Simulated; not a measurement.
# TiO2: W on a Ti site, part 2 of 4

Aim: put W on a Ti site into a supercell of TiO2 (Pbcn host), relax it, and see where its spin, its levels and any extra charge sit.

DFT PBE, scalar-relativistic, plane waves, PAW.

## (4) The neutral defect

Contents of input.yaml:

```yaml
crystal:
  lattice:
    - [-4.515, 5.497, 4.939]
    - [4.515, -5.497, 4.939]
    - [4.515, 5.497, -4.939]
  atoms:
    - { symbol: W, position: [0.2043287161, 0.1250199694, 0.0790492075], spin: 0.29 }
    - { symbol: Ti, position: [0.7112478962, 0.6250207369, 0.0861225136] }
    - { symbol: Ti, position: [0.7095288667, 0.1249302588, 0.5841921502] }
    - { symbol: Ti, position: [0.2110129653, 0.6249793211, 0.5858090516], spin: 0.06 }
    - { symbol: Ti, position: [0.0412187415, 0.1293163023, 0.4227409552], spin: 0.11 }
    - { symbol: Ti, position: [0.5420318765, 0.6325705453, 0.4177849471], spin: 0.06 }
    - { symbol: Ti, position: [0.5437482235, 0.1208058675, 0.911702816], spin: 0.11 }
    - { symbol: Ti, position: [0.0352770759, 0.6173930059, 0.9092038732], spin: 0.06 }
    - { symbol: Ti, position: [0.7878570345, 0.3738397542, 0.4138522124] }
    - { symbol: Ti, position: [0.290430477, 0.876316696, 0.4138079658] }
    - { symbol: Ti, position: [0.291450983, 0.3784430869, 0.914072304], spin: 0.05 }
    - { symbol: Ti, position: [0.7859979475, 0.871774024, 0.9129026894], spin: 0.06 }
    - { symbol: Ti, position: [0.9572262845, 0.3807784799, 0.0898254567] }
    - { symbol: Ti, position: [0.4633707895, 0.8747347572, 0.0851543736] }
    - { symbol: Ti, position: [0.4609493577, 0.3754217481, 0.5885194382] }
    - { symbol: Ti, position: [0.9593855535, 0.8693135683, 0.5761811053] }
    - { symbol: O, position: [0.3951972355, 0.3408265752, 0.3213368722], spin: 0.2 }
    - { symbol: O, position: [0.8998290676, 0.8436322801, 0.3258736645] }
    - { symbol: O, position: [0.8994647128, 0.343835701, 0.8245102009] }
    - { symbol: O, position: [0.3998364737, 0.8433336993, 0.8262569988] }
    - { symbol: O, position: [0.0215284291, 0.0760620454, 0.179313778], spin: 0.2 }
    - { symbol: O, position: [0.5176466693, 0.5723446558, 0.172914675] }
    - { symbol: O, position: [0.5186857869, 0.0734990262, 0.6723451613] }
    - { symbol: O, position: [0.0188994511, 0.5759440812, 0.6745567445] }
    - { symbol: O, position: [0.8490402328, 0.1763545118, 0.4448344425] }
    - { symbol: O, position: [0.3488862041, 0.6741044831, 0.4427242713] }
    - { symbol: O, position: [0.3535337201, 0.1737501632, 0.9451988258], spin: 0.2 }
    - { symbol: O, position: [0.8507129427, 0.6775677366, 0.9449732681] }
    - { symbol: O, position: [0.7324894306, 0.4063539436, 0.0559316662] }
    - { symbol: O, position: [0.2307341987, 0.9091243316, 0.0540365504], spin: 0.2 }
    - { symbol: O, position: [0.2331261265, 0.406719022, 0.5562355499] }
    - { symbol: O, position: [0.7309003221, 0.9061167895, 0.5553418214] }
    - { symbol: O, position: [0.5998779866, 0.1545304725, 0.1739204573] }
    - { symbol: O, position: [0.1008573562, 0.6565716528, 0.1739664427] }
    - { symbol: O, position: [0.1011358414, 0.1556070764, 0.6770554434] }
    - { symbol: O, position: [0.5988867692, 0.6548807372, 0.6725656189] }
    - { symbol: O, position: [0.9805387, 0.4255344997, 0.3260771522] }
    - { symbol: O, position: [0.4805643176, 0.9254268054, 0.3243970682] }
    - { symbol: O, position: [0.4824909052, 0.4261896638, 0.8270728672] }
    - { symbol: O, position: [0.9824355305, 0.9271821086, 0.8242557722] }
    - { symbol: O, position: [0.1473921589, 0.3229906837, 0.0551155096] }
    - { symbol: O, position: [0.6510224994, 0.8237131116, 0.0560938452] }
    - { symbol: O, position: [0.6493602016, 0.3246653084, 0.5549377701] }
    - { symbol: O, position: [0.1508557385, 0.8244262669, 0.5547285068] }
    - { symbol: O, position: [0.2698014207, 0.0956030027, 0.445238381] }
    - { symbol: O, position: [0.7677769104, 0.5935089173, 0.4441170668] }
    - { symbol: O, position: [0.7716959818, 0.0943677899, 0.9452406708] }
    - { symbol: O, position: [0.2679279191, 0.5950809997, 0.9437716509] }
magnetization:
  spin_polarized: true
basis:
  ecutwfc: 420
  fft_grid_basis: typed
kpoints:
  mp_grid: { grid: [2, 2, 2] }
hamiltonian:
  xc: pbe
  pseudopotentials: { kind: paw }
scf:
  occupations: { method: gaussian, width: 0.05 }
output:
  forces: true
  stress: false
  eigenvalues: true
  bader: true
  write_density: true
  volumetric_format: npy
  populations: true
```

Launch:

```console
$ dft run input.yaml --threads 4 --pin off --max-ram 10240MiB --backend cpu --events-out ev --progress --plain --runs-dir out
```

What it wrote:

```text
Warning: RAYON_NUM_THREADS=4 ignored (pool sized by the plan → 4); use --threads N
Engine: dft, x86_64-unknown-linux-gnu
Pseudopotentials: kind: paw
Pseudopotential: W, paw, valence charge 14, recommended cutoff 420 eV (normal), W.paw
Pseudopotential: Ti, paw, valence charge 12, recommended cutoff 420 eV (normal), Ti.paw
Pseudopotential: O, paw, valence charge 6, recommended cutoff 420 eV (normal), O.paw
Functional definition: PBE
  parameter kappa = 0.804
  parameter beta = 0.06672455060314922
  exchange = pbe_x(kappa = kappa, mu = beta*pi^2/3)
  correlation = pbe_c(beta = beta)
Crystal: 48 atoms, lattice volume = 490.323 Å³
Basis set: ecut = 420 eV, 9621 PW (Γ), exchange–correlation on 120×120×120 points (8 copies of the dense FFT grid, shifted against one another)
Bands: 242, of which v1, the nominal top of the filled ones, is band 193 counted from 1 (192 counted from 0)
Symmetry: 1 space group operations
Space group: P1 (ITA 1), of the structure as read, at distance tolerance 7.9e-5 Å
Magnetic group: BNS 1.1 (UNI 1), of the structure as read, at distance tolerance 7.9e-5 Å
k-points: 8
Non-local potential: W, projectors of the file, l = 0: 3, l = 1: 2, l = 2: 2, l = 3: 1
Non-local potential: Ti, projectors of the file, l = 0: 3, l = 1: 2, l = 2: 3, l = 3: 1
Non-local potential: O, projectors of the file, l = 0: 2, l = 1: 2, l = 2: 1
PAW form: soft (Blöchl's): semilocal exchange-correlation on the pseudo side does not see the compensation charge
PAW one-centre angular grid: W, 590 points (default); XC on 64 Gauss nodes
PAW one-centre angular grid: Ti, 590 points (default); XC on 64 Gauss nodes
PAW one-centre angular grid: O, 110 points (default); XC on 64 Gauss nodes
Initial density: superposition of atomic densities (chi_scale 0.1, normalization cell, long waves kept (reshape's long-wave potential 0.22 eV rms))
Starting moments: Σ|m| = 1.6 μB on 12 of 48 sites
Initial wavefunctions: pseudopotential atomic-orbital guess
Functional: x = pbe(κ = 0.804, μ = 0.2195149727645171), c = pbe(β = 0.06672455060314922)
SCF iter   1: F=—  HF=-66101.972975 eV  |F-HF|=—  |Δ(HF+E_count)|=         —  Δρ=4.25e-2 (↑4.25e-2 ↓3.93e-2)  dr2=7.86e1  dr2_m=1.41e-1  M=0.036 μB ∫|m|=0.209 μB  β_m=0.30  ethr=3.10e-3  ⟨swp⟩=5.2  Hψ=13698  notcnv=0  defer=4
Mixer restart at iter 1: flushing history
preconditioner: auto → Kerker (q_TF=auto, 2.622 Å⁻¹)  [metal: Δε(μ)=0.011 eV  Ē_g=9.906 eV  σ=0.050 eV  W_gap=0.12  n_scr=154 (ndim 8)  ℏωp=26.9 eV  f_vac=0.000  D(μ)=32.16/eV (n_scr^D=338)]
spin=Collinear: Kerker preconditioning applied to the charge; magnetization (m = ρ↑ − ρ↓) channel mixes plain (no charge-response kernel on spin).
SCF iter   2: F=—  HF=-66097.759216 eV  |F-HF|=—  |Δ(HF+E_count)|=    4.21e0  Δρ=2.79e-2 (↑2.79e-2 ↓2.66e-2)  dr2=3.86e1  dr2_m=7.79e-2  M=0.058 μB ∫|m|=0.189 μB  β_m=0.54  ethr=3.10e-3  ⟨swp⟩=2.8  Hψ=7344  notcnv=0  defer=510
[... 19 lines left out ...]
SCF iter  21: F=—  HF=-66099.532490 eV  |F-HF|=—  |Δ(HF+E_count)|=   3.66e-8  Δρ=2.88e-6 (↑2.88e-6 ↓1.13e-6)  dr2=7.54e-8  dr2_m=9.47e-9  M=1.774 μB ∫|m|=2.049 μB  β_m=0.85  ethr=1.05e-10  ⟨swp⟩=2.0  Hψ=5415  notcnv=0  defer=526
SCF iter  22: F=—  HF=-66099.532490 eV  |F-HF|=—  |Δ(HF+E_count)|=   2.18e-8  Δρ=7.34e-7 (↑7.34e-7 ↓7.11e-7)  dr2=1.25e-8  dr2_m=2.68e-10  M=1.774 μB ∫|m|=2.049 μB  β_m=0.75  ethr=1.95e-11  ⟨swp⟩=2.5  Hψ=6992  notcnv=0  defer=526
SCF iter  23: F=-66099.532490 eV  HF=-66099.532490 eV  |F-HF|=6.74e-9  |Δ(HF+E_count)|=  3.93e-10  Δρ=6.30e-7 (↑6.30e-7 ↓3.73e-7)  dr2=8.48e-9  dr2_m=2.36e-10  M=1.774 μB ∫|m|=2.049 μB  ethr=3.25e-12  ⟨swp⟩=8.4  Hψ=16536  notcnv=0
SCF 1 converged in 23 iterations: F = -66099.532490 eV  dr2 = 8.48e-9
SCF converged after 23 iterations
Magnetization: 1.7741 μB (193.8870 up, 192.1130 down)
Absolute magnetization: 2.0530 μB (∫|ρ↑−ρ↓|, with the PAW one-centre terms)
Spin contamination: 0.0231 ħ² per cell (⟨S²⟩ above its minimum at these occupations)
Per-site moments (μB) at R_I (Å): [(0.29322568937253846, 0.776374421262786), (0.03320261048856132, 0.7713448423061142), (0.026893780927456607, 0.7737415832015897), (0.06235436231021592, 0.7722775667009016), (0.11028252951194453, 0.7715726945426113), (0.06330014993463323, 0.767697836147219), (0.11032497732322978, 0.771680670512604), (0.06313080248278025, 0.767841099945437), (0.021214308152630267, 0.7715087803342542), (0.021082585417291824, 0.7713321792926162), (0.054615551140537656, 0.7688900513591556), (0.055135029752063525, 0.7695588125209716), (0.04520598137050787, 0.7648509787128952), (0.04689195671858771, 0.7671383286452018), (0.04705570156139219, 0.7672896296961582), (0.0453098705329342, 0.7649901310488936), (-0.007770960014547399, 0.776374421262786), (-0.001975459539377559, 0.7713448423061142), (-0.0022817979327834537, 0.7740036593962898), (-0.005458802343629073, 0.7726205324520142), (0.0018818249270764135, 0.7830831484639876), (-0.003399874351485048, 0.7775504595205817), (-0.0037580295085807543, 0.771680670512604), (-0.0047762966635828885, 0.767841099945437), (-0.003777642903576951, 0.7715726945426113), (-0.004782173407656052, 0.767697836147219), (0.0018630584615248167, 0.7826510762129377), (-0.0034025423572275706, 0.7771276737852191), (-0.0019723596751835847, 0.771539268792962), (-0.007688151812931144, 0.7764707230608696), (-0.005465877621384569, 0.7722775667009016), (-0.002289872027237315, 0.7737415832015897), (-0.002823976045563832, 0.7715087803342542), (-0.0009267378439860548, 0.7733968774378401), (-0.0015671226313009393, 0.771871754341146), (-0.004085812674772495, 0.7695588125209716), (-0.0025227930925771974, 0.7648509787128952), (-0.0011746903710884232, 0.7730162776839238), (-0.002360310543658777, 0.7672896296961582), (0.002652690111768783, 0.7920863684375608), (0.002659331967166568, 0.7917251515013097), (-0.002396148225386568, 0.7671383286452018), (-0.0011809430052258589, 0.7726974435843542), (-0.0025336536816513025, 0.7649901310488936), (-0.0028098099502675607, 0.7713321792926162), (-0.0009518539041496687, 0.773001020632169), (-0.0015985310619534524, 0.7714168748514815), (-0.004049802382866448, 0.7688900513591556)]
Free energy (F): -66099.532490 eV
Harris-Foulkes:  -66099.532490 eV  (|F-HF|=6.74e-9)
Internal energy: -66099.522215 eV  (E = F + TS)
E sigma→0 (E₀):  -66099.527352 eV
Entropy (-TS):   -0.010275 eV (-0.214 meV/atom)
Fermi energy:    12.028517 eV
--- Per-component energies (eV) ---
  E_band       = -2934.809225
  E_kinetic    = 10168.334125
  E_local      = -23847.170082  (includes V_loc(G=0)·N_el)
  E_nonlocal   = 1578.369432
  E_hartree    = 9024.205437
  E_xc         = -4111.719717
  E_vxc        = -5109.864210  (∫ρ·V_xc dr)
  E_paw        = -29299.679909  (= ΣΔE_a)
  E_vpaw       = -3772.969547  (= ΣTr[D̂ρ^β])
  E_aug_tail   = 0.080166  (compensation charges beyond the density's cutoff)
  E_ewald      = -29611.941668
  E_smearing   = -0.010275  (= −TS)
  E_closure    = 0.000000  (closes the sum)
  Σ components = -66099.532490   (vs F -66099.532490, Δ=0.00e0)
--- Forces (eV/Å), atoms counted from 1 ---
  atom   1  W     -0.00559508     0.00253748    -0.00516372
  atom   2  Ti    -0.00439596     0.02809197     0.00323823
  atom   3  Ti     0.00518775    -0.01929530    -0.00193955
  atom   4  Ti     0.00445985     0.00855835     0.00940060
  atom   5  Ti     0.00593859    -0.00191841    -0.00807620
  atom   6  Ti    -0.00305581    -0.03166765     0.01749685
  atom   7  Ti    -0.01364298    -0.00673512     0.00924160
  atom   8  Ti     0.00684328    -0.02446555    -0.01639511
  atom   9  Ti    -0.01339696    -0.00786241    -0.01315810
  atom  10  Ti     0.01216351    -0.00976181     0.00453535
  atom  11  Ti     0.01487679    -0.01196491     0.02096840
  atom  12  Ti    -0.01957671    -0.00810992    -0.03084312
  atom  13  Ti     0.01902198    -0.00841308     0.01268341
  atom  14  Ti     0.01849987     0.00127623     0.01135706
  atom  15  Ti    -0.01801549    -0.00114641    -0.02339357
  atom  16  Ti    -0.01932592     0.00208632    -0.00602476
  atom  17  O     -0.01893909    -0.00068230     0.00510154
  atom  18  O      0.01406236     0.00869533     0.00388649
  atom  19  O      0.01377836     0.00930999    -0.00299898
  atom  20  O     -0.01908840    -0.01248084    -0.00439603
  atom  21  O     -0.01131800     0.00155762     0.00646804
  atom  22  O      0.02125336     0.01496995    -0.02317743
  atom  23  O      0.01153202     0.01390951     0.01025293
  atom  24  O      0.01187132     0.00036261    -0.00370408
  atom  25  O     -0.01095690     0.01293958    -0.00076228
  atom  26  O     -0.01753508     0.00433617     0.00319744
  atom  27  O      0.02533765    -0.01137948    -0.00730365
  atom  28  O     -0.01916912     0.01422723     0.02021987
  atom  29  O     -0.01160869     0.00699958    -0.00019947
  atom  30  O      0.02633566    -0.00470902    -0.00516316
  atom  31  O      0.00853691    -0.00485473     0.00094115
  atom  32  O     -0.01606706     0.01258170     0.00201460
  atom  33  O      0.00745440     0.02643733    -0.00488171
  atom  34  O     -0.00669686     0.00858018    -0.01921804
  atom  35  O     -0.00128212     0.00032872    -0.01131999
  atom  36  O      0.00242610    -0.01018158     0.00343988
  atom  37  O     -0.02068040     0.00261975     0.01365387
  atom  38  O     -0.00171326    -0.00693902     0.00823042
  atom  39  O     -0.00355510    -0.01376239     0.00276517
  atom  40  O      0.01032279     0.01652393    -0.00113805
  atom  41  O     -0.01968542     0.02626902    -0.00083235
  atom  42  O     -0.00280303    -0.01554700     0.01096308
  atom  43  O      0.00221614    -0.00889326    -0.00968444
  atom  44  O      0.02756543    -0.00649203    -0.01744747
  atom  45  O     -0.00597646     0.01483613     0.00407611
  atom  46  O      0.00686449     0.00397710     0.01526403
  atom  47  O      0.00553060    -0.00001908     0.01518021
  atom  48  O      0.00200066    -0.01469587     0.00264493
  max |Σ_I F_I| component: 3.46e-5 eV/Å
--- Band table (eV; the first three rows and the last of 16) ---
[... 4 lines left out ...]
--- Löwdin populations: 48 sites ---
  site symbol       q [e]    m [muB]
     0      W     12.2875     0.6337
     1     Ti     10.6506     0.0491
     2     Ti     10.6513     0.0400
     3     Ti     10.6601     0.0963
     4     Ti     10.6672     0.1671
     5     Ti     10.6629     0.0987
     6     Ti     10.6675     0.1672
     7     Ti     10.6629     0.0984
     8     Ti     10.6519     0.0325
     9     Ti     10.6518     0.0323
    10     Ti     10.6635     0.0852
    11     Ti     10.6633     0.0859
    12     Ti     10.6555     0.0682
    13     Ti     10.6579     0.0720
    14     Ti     10.6580     0.0722
    15     Ti     10.6554     0.0684
    16      O      6.6360    -0.0116
    17      O      6.6383    -0.0026
    18      O      6.6330    -0.0029
    19      O      6.6432    -0.0072
    20      O      6.6416    -0.0005
    21      O      6.6517    -0.0040
    22      O      6.6429    -0.0049
    23      O      6.6435    -0.0062
    24      O      6.6427    -0.0049
    25      O      6.6435    -0.0062
    26      O      6.6413    -0.0005
    27      O      6.6518    -0.0040
    28      O      6.6385    -0.0026
    29      O      6.6361    -0.0115
    30      O      6.6431    -0.0072
    31      O      6.6329    -0.0029
    32      O      6.6453    -0.0033
    33      O      6.6424    -0.0017
    34      O      6.6454    -0.0017
    35      O      6.6410    -0.0053
    36      O      6.6383    -0.0033
    37      O      6.6437    -0.0013
    38      O      6.6299    -0.0028
    39      O      6.6593     0.0014
    40      O      6.6593     0.0014
    41      O      6.6300    -0.0029
    42      O      6.6436    -0.0013
    43      O      6.6385    -0.0033
    44      O      6.6453    -0.0033
    45      O      6.6423    -0.0017
    46      O      6.6452    -0.0017
    47      O      6.6408    -0.0052
  spilling = 0.003322 (of n_electrons = 386.000000)
--- Bader charges: 48 sites ---
  site symbol  charge [e]  shift [e]    m [muB]
     0      W      2.7970     0.0044     0.5634
     1     Ti      2.2626     0.0043     0.0433
     2     Ti      2.2640     0.0042     0.0351
     3     Ti      2.2523     0.0042     0.0829
     4     Ti      2.2358     0.0040     0.1462
     5     Ti      2.2466     0.0043     0.0848
     6     Ti      2.2358     0.0040     0.1462
     7     Ti      2.2466     0.0043     0.0846
     8     Ti      2.2642     0.0043     0.0280
     9     Ti      2.2643     0.0043     0.0278
    10     Ti      2.2446     0.0042     0.0734
    11     Ti      2.2446     0.0042     0.0740
    12     Ti      2.2578     0.0042     0.0599
    13     Ti      2.2533     0.0044     0.0625
    14     Ti      2.2531     0.0044     0.0627
    15     Ti      2.2578     0.0043     0.0601
    16      O     -1.1343     0.0018     0.0100
    17      O     -1.1451     0.0023     0.0036
    18      O     -1.1370     0.0023     0.0012
    19      O     -1.1447     0.0022     0.0008
    20      O     -1.1433     0.0017     0.0266
    21      O     -1.1467     0.0021    -0.0005
    22      O     -1.1451     0.0022    -0.0004
    23      O     -1.1418     0.0023     0.0002
    24      O     -1.1450     0.0022    -0.0004
    25      O     -1.1417     0.0023     0.0002
    26      O     -1.1429     0.0017     0.0266
    27      O     -1.1467     0.0021    -0.0006
    28      O     -1.1452     0.0023     0.0036
    29      O     -1.1343     0.0018     0.0101
    30      O     -1.1446     0.0022     0.0008
    31      O     -1.1369     0.0023     0.0012
    32      O     -1.1402     0.0022     0.0005
    33      O     -1.1421     0.0022     0.0030
    34      O     -1.1457     0.0021     0.0041
    35      O     -1.1427     0.0022    -0.0002
    36      O     -1.1394     0.0024     0.0005
    37      O     -1.1432     0.0022     0.0011
    38      O     -1.1365     0.0024     0.0019
    39      O     -1.1630     0.0014     0.0172
    40      O     -1.1631     0.0014     0.0172
    41      O     -1.1366     0.0025     0.0019
    42      O     -1.1431     0.0022     0.0011
    43      O     -1.1394     0.0024     0.0004
    44      O     -1.1402     0.0022     0.0005
    45      O     -1.1420     0.0022     0.0029
    46      O     -1.1455     0.0021     0.0041
    47      O     -1.1425     0.0022    -0.0002
  estimated error of the sums over rays = 5.4e-4 e
```

It took 2.4 min on 4 threads of Intel Xeon 6975P-C (Granite Rapids), shared host; peak memory 3.4 GiB.

Spin density, up less down.

Spin density, up less down in a lattice plane of the grid's cell (edges 8.66 and 8.66 Å, at 0.121 of the third edge), which holds W and Ti.

Values in 10⁻³ e/Å³, 12 rows by 12 columns:
```
 -0.21   3.70  30.24  -1.34  -6.86  14.33  80.50 100.88   3.84  -1.29  -1.35  -0.03
  0   0.18   0.54  -0.16   1.67   3.51  24.45   4.70   1.32  -0.18   0.02   0.04
  0.09  -0.33   0.33   0.59   0.41   0.48  -0.39  -1.26   0.29   0.72   0.08   0.07
 -0.24   1.58  -0.75   0.11   0.05  -0.06  -1.92  -1.38   2.64   6.56   0.74   0.16
 -0.27  -0.99  -0.02  -0.09  -0.07   0.17  -0.08   1.80  23.69  22.10   2.34   0.25
 15.17  17.65   2.68  -3.17  -1.83   0.06   0.15   0.77   6.80   1.88  -0.09   0.64
 72.60  55.36   0.55  -0.66  -1.61   0.05   0   0.07   0.52  -0.69  -5.25   1.54
 11.42  18.26   0.54   0.31   0.18   0.03   0.04   0.08   0.14   0.06  -0.48   3.02
  3.90   3.56   7.33  19.55   2.25   0.14   0.10  -0.44  -0.11   0.05   0.04   0.84
  1.24  -5.82  83.67 113.13  18.71   2.74  -0.55  -3.13  -0.80  -0.01   0.32   1.20
  0.35  94.04 126.95 143.89  84.07   3.45   0.04  -0.81   0.03  -0.11   0.34   0.22
  4.32  30.23 181.07  43.25   5.42   0.91   2.75  13.85   2.15  -3.14  -2.08   0.31
```
Columns run along the first of these edges and rows up along the second, over one cell in 12 and 12 even steps from the bottom left corner. Atoms in the plane (fractional): W at (0.20, 0.08), Ti at (0.71, 0.58), Ti at (0.04, 0.42), Ti at (0.54, 0.91).

**How large is the moment, and where does it sit?**

The supercell carries 1.8 μB. The unpaired spin is partly localised: about 45 % lies on the atoms within 3.2 Å of the site, which are 25 % of all atoms; the largest shares are on the W atom at the site (25 %) and two Ti atoms 3.5 Å from the site (15 % together).

Density of the defect cell less that of the perfect one in a lattice plane of the grid's cell (edges 8.66 and 8.66 Å, at 0.121 of the third edge), which holds W and Ti.

Values in e/Å³, 12 rows by 12 columns:
```
-0.01  0.01  0.07  0.11  1.16  0.16 -0.82  0.74  0.01  0.17  0.48  0.02
-0.01  0.00  0.01  0.04  0.19  0.01 -0.16  0.21  0.01  0.04  0.02  0.00
 0.02  0.12 -0.01  0.00  0.01  0.01  0.23  0.13 -0.01  0.00  0.01  0.00
 0.16  0.10 -0.41 -0.01  0.00  0.04  0.78  0.26 -0.03 -0.12  0.01  0.01
 0.03 -0.42 -0.11 -0.06 -0.05  0.01  0.05  0.03  0.09 -0.09 -0.01  0.00
 0.21  0.35 -0.06 -1.06 -0.18  0.01 -0.01 -0.02  0.11  0.03  0.01  0.00
 0.15 -0.19 -0.04  0.38  0.42  0.01 -0.02 -0.03  0.00  0.18  0.87  0.08
-0.49 -0.18  0.01  0.05  0.02  0.00 -0.01 -0.01  0.01  0.09  0.18  0.01
 0.42  0.52  0.04  0.04  0.02  0.00  0.02  0.08 -0.02  0.00  0.01  0.01
 0.57  0.27  0.32 -0.01  0.08  0.02  0.17  0.10 -0.43 -0.01  0.00  0.03
 0.02  0.32 -2.18 -2.30  0.16  0.02  0.05 -0.29 -0.10 -0.06 -0.05  0.00
 0.00  0.18  1.33  0.58  0.13  0.04 -0.11  0.09 -0.06 -1.20 -0.03  0.02
```
Columns run along the first of these edges and rows up along the second, over one cell in 12 and 12 even steps from the bottom left corner. Atoms in the plane (fractional): W at (0.20, 0.08), Ti at (0.71, 0.58), Ti at (0.04, 0.42), Ti at (0.54, 0.91).

(Continued in part 3 of 4.)
